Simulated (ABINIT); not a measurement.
# InAg (Pm-3m) in ABINIT: further runs, part 2 of 2

ABINIT 10.8.3 (patched build).

### 4 Equation of state, LDA

Input file run.abi:

```
ndtset 7
getwfk -1
scalecart1 3*0.9795861087
scalecart2 3*0.9864848297
scalecart3 3*0.9932883884
scalecart4 3*1.0000000000
scalecart5 3*1.0066227096
scalecart6 3*1.0131594038
scalecart7 3*1.0196128224

pp_dirpath "./"
pseudos "In.LDA_PW-JTH.xml, Ag.LDA_PW-JTH.xml"

acell 3*1.0 Angstrom
rprim
     3.4647886600     0.0000000000     0.0000000000
     0.0000000000     3.4647886600     0.0000000000
     0.0000000000     0.0000000000     3.4647886600
ntypat 2
znucl 49 47
natom 2
typat 1 2
xred
     0.5000000000     0.5000000000     0.5000000000
     0.0000000000     0.0000000000     0.0000000000

ecut 22.0
pawecutdg 44.0

kptopt 1
ngkpt 8 8 8
nshiftk 1
shiftk 0.0 0.0 0.0

ixc 7

nband 16
occopt 3
tsmear 0.00183747

nstep 100
tolvrs 1.0e-9

iomode 3
prtwf 1
prtden 0
prteig 0
prtebands 0
```

Potentials or basis: JTH PAW LDA v2.0.

Run with:

```sh
> abinit run.abi > log 2>&1
```

run.abo:

```text
.Version 10.8.3 of ABINIT
 DATASET    1 : space group Pm -3 m (#221); Bravais cP (primitive cubic)
================================================================================
 Values of the parameters that define the memory need for DATASET  1.
     intxc =       0    ionmov =       0      iscf =      17    lmnmax =      18
     lnmax =       6     mgfft =      30  mpssoang =       3    mqgrid =    3001
     natom =       2  nloc_mem =       2    nspden =       1   nspinor =       1
    nsppol =       1      nsym =      48    n1xccc =       1    ntypat =       2
    occopt =       3   xclevel =       1
       mpw =        1320          nfft =       27000          nkpt =          35
 PAW method is used; the additional fine FFT grid is defined by:
   mgfftf=        40    nfftf =     64000
================================================================================
================================================================================
[... 71 lines left out ...]
 DATASET    7 : space group Pm -3 m (#221); Bravais cP (primitive cubic)
================================================================================
 Values of the parameters that define the memory need for DATASET  7.
     intxc =       0    ionmov =       0      iscf =      17    lmnmax =      18
     lnmax =       6     mgfft =      30  mpssoang =       3    mqgrid =    3001
     natom =       2  nloc_mem =       2    nspden =       1   nspinor =       1
    nsppol =       1      nsym =      48    n1xccc =       1    ntypat =       2
    occopt =       3   xclevel =       1
       mpw =        1480          nfft =       27000          nkpt =          35
 PAW method is used; the additional fine FFT grid is defined by:
   mgfftf=        40    nfftf =     64000
================================================================================
================================================================================

--------------------------------------------------------------------------------
------------- Echo of variables that govern the present computation ------------
--------------------------------------------------------------------------------
 -outvars: echo values of preprocessed input variables --------
            acell      1.8897261259E+00  1.8897261259E+00  1.8897261259E+00 Bohr
              amu      1.14820000E+02  1.07868200E+02
             ecut      2.20000000E+01 Hartree
           getwfk          -1
              ixc           7
[... 153 lines left out ...]
--------------------------------------------------------------------------------

================================================================================

--- !BeginCycle
iteration_state: {dtset: 1, }
solver: {iscf: 17, nstep: 100, nline: 4, wfoptalg: 10, }
tolerances: {tolvrs: 1.00E-09, }
...
[... 1233 lines left out ...]
-Cartesian components of stress tensor (GPa)         [Pressure= -7.8650E+00 GPa]
- sigma(1 1)=  7.86503669E+00  sigma(3 2)=  0.00000000E+00
- sigma(2 2)=  7.86503669E+00  sigma(3 1)=  0.00000000E+00
- sigma(3 3)=  7.86503669E+00  sigma(2 1)=  0.00000000E+00

== END DATASET(S) ==============================================================
================================================================================

 -outvars: echo values of variables after computation  --------
            acell      1.8897261259E+00  1.8897261259E+00  1.8897261259E+00 Bohr
           etotal1    -9.6518586363E+01
           etotal2    -9.6518172956E+01
           etotal3    -9.6517492342E+01
           etotal4    -9.6516581446E+01
           etotal5    -9.6515475369E+01
           etotal6    -9.6514200705E+01
           etotal7    -9.6512786261E+01
            fcart1    -0.0000000000E+00 -0.0000000000E+00 -0.0000000000E+00
                      -0.0000000000E+00 -0.0000000000E+00 -0.0000000000E+00
            fcart2    -0.0000000000E+00 -0.0000000000E+00 -0.0000000000E+00
                      -0.0000000000E+00 -0.0000000000E+00 -0.0000000000E+00
            fcart3    -0.0000000000E+00 -0.0000000000E+00 -0.0000000000E+00
                      -0.0000000000E+00 -0.0000000000E+00 -0.0000000000E+00
            fcart4    -0.0000000000E+00 -0.0000000000E+00 -0.0000000000E+00
                      -0.0000000000E+00 -0.0000000000E+00 -0.0000000000E+00
            fcart5    -0.0000000000E+00 -0.0000000000E+00 -0.0000000000E+00
                      -0.0000000000E+00 -0.0000000000E+00 -0.0000000000E+00
[... 38 lines left out ...]
                       0.0000000000E+00  0.0000000000E+00  0.0000000000E+00
           xangst1     1.6970294205E+00  1.6970294205E+00  1.6970294205E+00
                       0.0000000000E+00  0.0000000000E+00  0.0000000000E+00
           xangst2     1.7089807256E+00  1.7089807256E+00  1.7089807256E+00
                       0.0000000000E+00  0.0000000000E+00  0.0000000000E+00
           xangst3     1.7207671721E+00  1.7207671721E+00  1.7207671721E+00
                       0.0000000000E+00  0.0000000000E+00  0.0000000000E+00
           xangst4     1.7323943300E+00  1.7323943300E+00  1.7323943300E+00
                       0.0000000000E+00  0.0000000000E+00  0.0000000000E+00
           xangst5     1.7438674746E+00  1.7438674746E+00  1.7438674746E+00
                       0.0000000000E+00  0.0000000000E+00  0.0000000000E+00
           xangst6     1.7551916065E+00  1.7551916065E+00  1.7551916065E+00
                       0.0000000000E+00  0.0000000000E+00  0.0000000000E+00
           xangst7     1.7663714723E+00  1.7663714723E+00  1.7663714723E+00
                       0.0000000000E+00  0.0000000000E+00  0.0000000000E+00
             xred      5.0000000000E-01  5.0000000000E-01  5.0000000000E-01
                       0.0000000000E+00  0.0000000000E+00  0.0000000000E+00
 Calculation completed.
```

Hardware: 1 thread of Intel Xeon Platinum 8488C (Sapphire Rapids), shared host.

Results:

* Equilibrium volume: 19.22 Å³/atom (rough: see the caveat)
* Bulk modulus: 85 GPa (rough)

Energy against volume, from the lowest point:
```
volume (Å³/atom)  energy (meV/atom)
          19.549               0.00
          19.965               5.62
          20.381              14.88
          20.797              27.28
          21.213              42.33
          21.629              59.67
          22.045              78.91
```

Caveat: pressures at fixed basis lie under the slope of the energies; the minimum lies near or beyond the end of the volumes run.
